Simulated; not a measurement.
# SiO2 (P3_121): relaxation of cell and ions in Python

Aim: a relaxation of cell and ions, for SiO2 (P3_121), run from a script.

Computed with the Python package of the program. Level of theory: DFT PBE, plane waves, PAW.

## Step 1: The system

Symmetry: P3_121, No. 152, trigonal system. The conventional cell has a = 4.916 Å, b = 4.916 Å, c = 5.409 Å, α = 90.00°, β = 90.00°, γ = 120.00°. Si (site symmetry 2) has 4 O at 1.61 Å in its first shell of neighbours. O (site symmetry 1) is surrounded by 2 Si at 1.61 Å.

No structure file is read: the coordinates are typed or built in the script.

## Step 2: The code

vcrelax_sio2.py

```python
"""Variable-cell relaxation of SiO2."""

import warnings

import dft as az
from ase import Atoms
from ase.io import write
from ase.neighborlist import neighbor_list
import numpy as np
from pymatgen.core import Lattice, Structure
from pymatgen.io.ase import AseAtomsAdaptor

def edges_and_angles(cell):
    cell = np.asarray(cell)
    a, b, c = np.linalg.norm(cell, axis=1)
    cosines = cell[1] @ cell[2] / (b * c), cell[0] @ cell[2] / (a * c), cell[0] @ cell[1] / (a * b)
    return (a, b, c, *np.degrees(np.arccos(cosines)))

warnings.simplefilter("ignore", az.DeckWarning)

pmg_structure = Structure(
    Lattice([(4.9158, 0.0, 0.0), (-2.4579, 4.257208, 0.0), (0.0, 0.0, 5.4091)]),
    ["Si", "Si", "Si", "O", "O", "O", "O", "O", "O"],
    [
        (0.5303, 0.0, 1 / 3),
        (0.0, 0.5303, 2 / 3),
        (0.4697, 0.4697, 0.0),
        (0.1462, 0.4142, 0.881),
        (0.5858, 0.732, 0.214333),
        (0.268, 0.8538, 0.547667),
        (0.4142, 0.1462, 0.119),
        (0.732, 0.5858, 0.785667),
        (0.8538, 0.268, 0.452333),
    ],
)
sio2 = az.Crystal.from_ase(AseAtomsAdaptor.get_atoms(pmg_structure))

# a pressure is positive in compression
setup = sio2.calculation()
setup = setup.kpoints(6, 6, 4)
setup = setup.scf(tolerance=1e-10)
setup = setup.functional("PBE")
setup = setup.basis(470).occupations(az.OccupationsMethod.FIXED)
setup = setup.relax(pressure=300 * az.kbar, stress_tolerance=0.1)
steps = []


def collect(event):
    if event["event"] == "relax_step":
        steps.append(event["data"])


out = setup.session().plan().execute(on_event=collect)
summary = out.report
for s in steps:
    flag = "" if s["accepted"] else "  (rejected)"
    print("step %2d  E = %.5f eV  largest force component = %.4f eV/A%s" % (s["step"], s["lagrangian_ev"], s["allowed_force_max_ev_ang"], flag))

first, last = steps[0], steps[-1]
symbols = [site.symbol for site in out.lattice.sites]
print(f"energy gained {first['lagrangian_ev'] - last['lagrangian_ev']:.4f} eV in {len(steps) - 1} steps")
for label, vectors in (("before", first["cell_ang"]), ("after", out.lattice.cell_ang)):
    print(label, "a b c (A) {:.4f} {:.4f} {:.4f}  angles {:.2f} {:.2f} {:.2f}".format(*edges_and_angles(vectors)), f" V = {abs(np.linalg.det(vectors)):.3f} A^3")
print("final stress xx yy zz (GPa, compression positive):", np.round(np.diag(summary["stress_gpa"]), 3) + 0.0)

change = np.array(last["positions_ang"]) @ np.linalg.inv(last["cell_ang"]) - np.array(first["positions_ang"]) @ np.linalg.inv(first["cell_ang"])
moved = np.linalg.norm(change @ np.array(last["cell_ang"]), axis=1)
print("displacement within the cell, strain taken out (A):", " ".join(f"{s}:{d:.3f}" for s, d in zip(symbols, moved)))

final = Atoms(symbols, positions=last["positions_ang"], cell=out.lattice.cell_ang, pbc=True)
i, j, d = neighbor_list("ijd", final, 4.5)
print("neighbours within 1.15 times the shortest distance of each atom (A)")
for atom in range(len(final)):
    near = [m for m in np.argsort(d) if i[m] == atom]
    shell = [m for m in near if d[m] < 1.15 * d[near[0]]]
    print(f"{symbols[atom]}{atom} ({len(shell)}):", ", ".join(f"{symbols[j[m]]} {d[m]:.3f}" for m in shell))

relaxed = Atoms(symbols, positions=[site.position_ang for site in out.lattice.sites], cell=out.lattice.cell_ang, pbc=True)
write("relaxed.vasp", relaxed, format="vasp")

print("%-22s %14.5f eV" % ("F = E - TS", summary["free_energy_ev"]))
print("%-22s %14.5f eV" % ("E", summary["internal_energy_ev"]))
print("%-22s %14.5f eV" % ("Harris-Foulkes", summary["harris_foulkes_ev"]))
print("%-22s %14.5f eV" % ("Fermi level", summary["fermi_energy_ev"]))

used = summary["setup"]
print("cutoffs (eV):", used["ecut_ev"], used["ecutrho_ev"], " FFT grid:", used["fft_dense"])
print("cell volume {:.3f} A^3, {} symmetry operations".format(used["cell_volume_ang3"], used["n_sym_ops"]))
```

## Step 3: The run

Launch:

```console
$ python vcrelax_sio2.py
```

The log of the run:

```text
step  1  E = -5322.14891 eV  largest force component = 0.3452 eV/A
step  2  E = -5321.55039 eV  largest force component = 0.7972 eV/A
step  3  E = -5320.20498 eV  largest force component = 1.3795 eV/A
step  4  E = -5319.13021 eV  largest force component = 0.9580 eV/A
step  5  E = -5319.83481 eV  largest force component = 0.3989 eV/A
step  6  E = -5319.73995 eV  largest force component = 0.0073 eV/A
step  7  E = -5319.73533 eV  largest force component = 0.0011 eV/A
step  8  E = -5319.73039 eV  largest force component = 0.0009 eV/A
energy gained -2.4185 eV in 7 steps
before a b c (A) 4.9158 4.9158 5.4091  angles 90.00 90.00 120.00  V = 113.199 A^3
after a b c (A) 4.3142 4.3142 5.1124  angles 90.00 90.00 120.00  V = 82.403 A^3
final stress xx yy zz (GPa, compression positive): [29.99  29.99  29.981]
displacement within the cell, strain taken out (A): Si:0.180 Si:0.180 Si:0.180 O:0.422 O:0.422 O:0.422 O:0.422 O:0.422 O:0.422
neighbours within 1.15 times the shortest distance of each atom (A)
Si0 (4): O 1.600, O 1.600, O 1.616, O 1.616
Si1 (4): O 1.600, O 1.600, O 1.616, O 1.616
Si2 (4): O 1.600, O 1.600, O 1.616, O 1.616
O3 (2): Si 1.600, Si 1.616
O4 (2): Si 1.600, Si 1.616
O5 (2): Si 1.600, Si 1.616
O6 (2): Si 1.600, Si 1.616
O7 (2): Si 1.600, Si 1.616
O8 (2): Si 1.600, Si 1.616
F = E - TS                -5319.73039 eV
E                         -5319.73039 eV
Harris-Foulkes            -5319.73039 eV
Fermi level                   6.46864 eV
cutoffs (eV): 470.0 1880.0  FFT grid: [32, 32, 40]
cell volume 82.403 A^3, 6 symmetry operations
```

Wall time 74 s (1 thread of Arm Neoverse V1, shared host); peak memory 0.49 GiB.

File relaxed.vasp afterwards:

```text
Si O
 1.0000000000000000
     4.3141652944499844    0.0000000000000000    0.0000000000000000
    -2.1570826472249922    3.7361767411188596   -0.0000000000000000
     0.0000000000000000   -0.0000000000000000    5.1123512996586689
 Si  O
   3   6
Cartesian
  2.4676607431619857  0.0000000000000000  1.7041170998862230
 -1.2338303715809931  2.1370568914998680  3.4082341997724459
  0.9232522756439990  1.5991198496189922  0.0000000000000000
 -0.6030002309491308  1.3779249937880387  4.6873455540527393
  1.2652647135696018  2.5250007257350098  1.2791113542802925
 -0.6622644826204704  3.5694277627146707  2.9832284541665155
  1.4948181646045213  0.1667489784041884  0.4250057456059305
  1.5540824162758609  2.3582517473308204  3.8332399453783759
  3.4223473607945936  1.2111760153838502  2.1291228454921534
```

## Step 4: What the engine kept of the run

The report of the run holds:

| item | value |
| --- | --- |
| SCF cycles in all | 62 |
| k-points solved | 24 |
| plane waves | 1897 |
| bands | 33 |
| valence electrons | 48 |
| free energy (eV) | -5319.73039 |
| Fermi level (eV) | 6.469 |
| lowest empty less highest filled level on the mesh, by band count (eV) | 6.729 |
| pressure (GPa; positive when compressed) | 29.99 |

## Step 5: How the relaxation went

The steps of the relaxation:

```csv
step,E - E(step 1) (eV/cell),largest force component (eV/Å),pressure (GPa),volume (Å³)
1,0.0000,0.3452,7.14,113.20
2,0.5985,0.7972,21.38,102.86
3,1.9439,1.3795,38.90,88.60
4,3.0187,0.9580,41.09,80.17
5,2.3141,0.3989,27.38,83.03
6,2.4090,0.0073,29.98,82.43
7,2.4136,0.0011,29.99,82.40
8,2.4185,0.0009,29.99,82.40
```

Step 1 is the start. Step 8 repeats the geometry before it on a plane-wave basis chosen anew for that cell, so its energy need not be comparable with the rows above.

«Before» is this run's own start.

|  | before | after | change |
| --- | --- | --- | --- |
| a (Å) | 4.916 | 4.314 | -12.2 % |
| b (Å) | 4.916 | 4.314 | -12.2 % |
| c (Å) | 5.409 | 5.112 | -5.5 % |
| volume (Å³/atom) | 12.58 | 9.16 | -27.2 % |
| shortest distance (Å) | 1.607 | 1.600 | -0.5 % |
| space group (0.01 Å) | P3_121 | P3_121 | same |

Forces and stress were held to the start's 6 operations: a distortion of lower symmetry was not tested.

Under a set pressure the enthalpy E + pV is minimised, so E itself may rise.

## Step 6: The same input on the command line

Run from a file, the same calculation prints its log.

input.yaml

```yaml
crystal:
  lattice:
    - [4.9158, 0.0, 0.0]
    - [-2.4579, 4.257208, 0.0]
    - [0.0, 0.0, 5.4091]
  atoms:
    - { symbol: Si, position: [0.5303, 0.0, 0.3333333333333] }
    - { symbol: Si, position: [7.244803038669e-18, 0.5303, 0.6666666666667] }
    - { symbol: Si, position: [0.4697, 0.4697, 0.0] }
    - { symbol: O, position: [0.1462, 0.4142, 0.881] }
    - { symbol: O, position: [0.5858, 0.732, 0.214333] }
    - { symbol: O, position: [0.268, 0.8538, 0.547667] }
    - { symbol: O, position: [0.4142, 0.1462, 0.119] }
    - { symbol: O, position: [0.732, 0.5858, 0.785667] }
    - { symbol: O, position: [0.8538, 0.268, 0.452333] }
basis:
  ecutwfc: 470.0
kpoints:
  mp_grid: { grid: [6, 6, 4] }
hamiltonian:
  xc: pbe
scf:
  convergence: { dr2_threshold: 1.0e-10 }
  occupations: { method: fixed }
relax:
  cell: { p_target: 30.0, stress_tol: 0.1 }
```

Launch:

```console
$ dft run input.yaml --threads 1 --pin off --max-ram 3072MiB --backend cpu --events-out ev --progress --plain --runs-dir out
```

The log of the run, cut to the lines that bear on the results:

```text
Warning: the atoms were moved onto the symmetric positions of the space group found under crystal.symmetry.tolerance 1.0e-5 (fractional; no operation is sought that the atoms, as they stand in a round, miss by more than twice it, and no atom is moved by as much as it), and the run uses [...]
Warning: RAYON_NUM_THREADS=1 ignored (pool sized by the plan → 1); use --threads N
[...]
Pseudopotentials: kind: paw
Pseudopotential: Si, paw, valence charge 4, recommended cutoff 420 eV (normal), Si.paw
Pseudopotential: O, paw, valence charge 6, recommended cutoff 420 eV (normal), O.paw
Functional definition: PBE
[...]
Crystal: 9 atoms, lattice volume = 113.199 Å³
Basis set: ecut = 470 eV, 2581 PW (Γ), exchange–correlation on 72×72×80 points (8 copies of the dense FFT grid, shifted against one another)
Bands: 33, of which v1, the nominal top of the filled ones, is band 24 counted from 1 (23 counted from 0)
Symmetry: 6 space group operations
Space group: P3121 (ITA 152), of the structure as read, at distance tolerance 4.8e-5 Å
[...]
  F+E_penalty+E_count = -5319.73039098 eV   max|allowed force component| = 9.454e-4 eV/Å   (the final SCF, on the basis selected at the relaxed cell)
  cell:  # Å, volume = 82.4034 Å³
    - [4.314165293630261, 4.452992723935406e-17, 1.7353232838750374e-32]
    - [-2.1570826468151303, 3.7361767404089585, -9.523081795867172e-32]
    - [1.9094627165358537e-32, -1.099735669824409e-31, 5.112351299897635]
  atoms:
    - { symbol: Si, position: [0.5719903099779966, -4.206146169275125e-19, 0.3333333333333334] }
    - { symbol: Si, position: [5.551115123125784e-17, 0.5719903099779967, 0.6666666666666669] }
    - { symbol: Si, position: [0.4280096900220034, 0.4280096900220033, 7.12676980962866e-20] }
    - { symbol: O, position: [0.04463091255361054, 0.3688061590256645, 0.91686687378735] }
    - { symbol: O, position: [0.6311938409743355, 0.6758247535279459, 0.25020020712068297] }
    - { symbol: O, position: [0.32417524647205387, 0.9553690874463893, 0.5835335404540162] }
    - { symbol: O, position: [0.3688061590256645, 0.044630912553610534, 0.08313312621265034] }
    - { symbol: O, position: [0.675824753527946, 0.6311938409743354, 0.7497997928793168] }
    - { symbol: O, position: [0.9553690874463896, 0.324175246472054, 0.4164664595459838] }
```

Run time: 71 s. Hardware: 1 thread of Arm Neoverse V1, shared host; peak memory 0.35 GiB.

Script and command line differ by 0.000 meV in the energy.

## Step 7: Results

| quantity | value |
| --- | --- |
| free energy | -5319.7304 eV (-591.0812 eV/atom) |
| moves of the relaxation | 6 |
| last largest force component | 0.0009 eV/Å |
| relaxed conventional cell | a = 4.314 Å, b = 4.314 Å, c = 5.112 Å, α = 90.00°, β = 90.00°, γ = 120.00° |
| space group at the end | P3_121 |

What this shows: Over 6 moves the cell shrank by 27.2 % in volume under the 30 GPa asked, and the space group stayed P3_121. Reading the output:
- Part of the cell is held or a pressure is applied, so the end point needn't be the zero-pressure lattice.
- At a fixed pressure a relaxation lowers the enthalpy F + PV, while F alone can rise.
- The zero of the levels is a convention of the potentials, so an absolute Fermi energy is no work function.
- Energies along a relaxation are free energies. Rows at an unchanged volume are solved on a plane-wave basis chosen afresh for that cell, so the energy jumps there and such rows are no steps of the walk.
- Symmetry holds the cell in this phase, whether or not it is the stable one at this pressure.
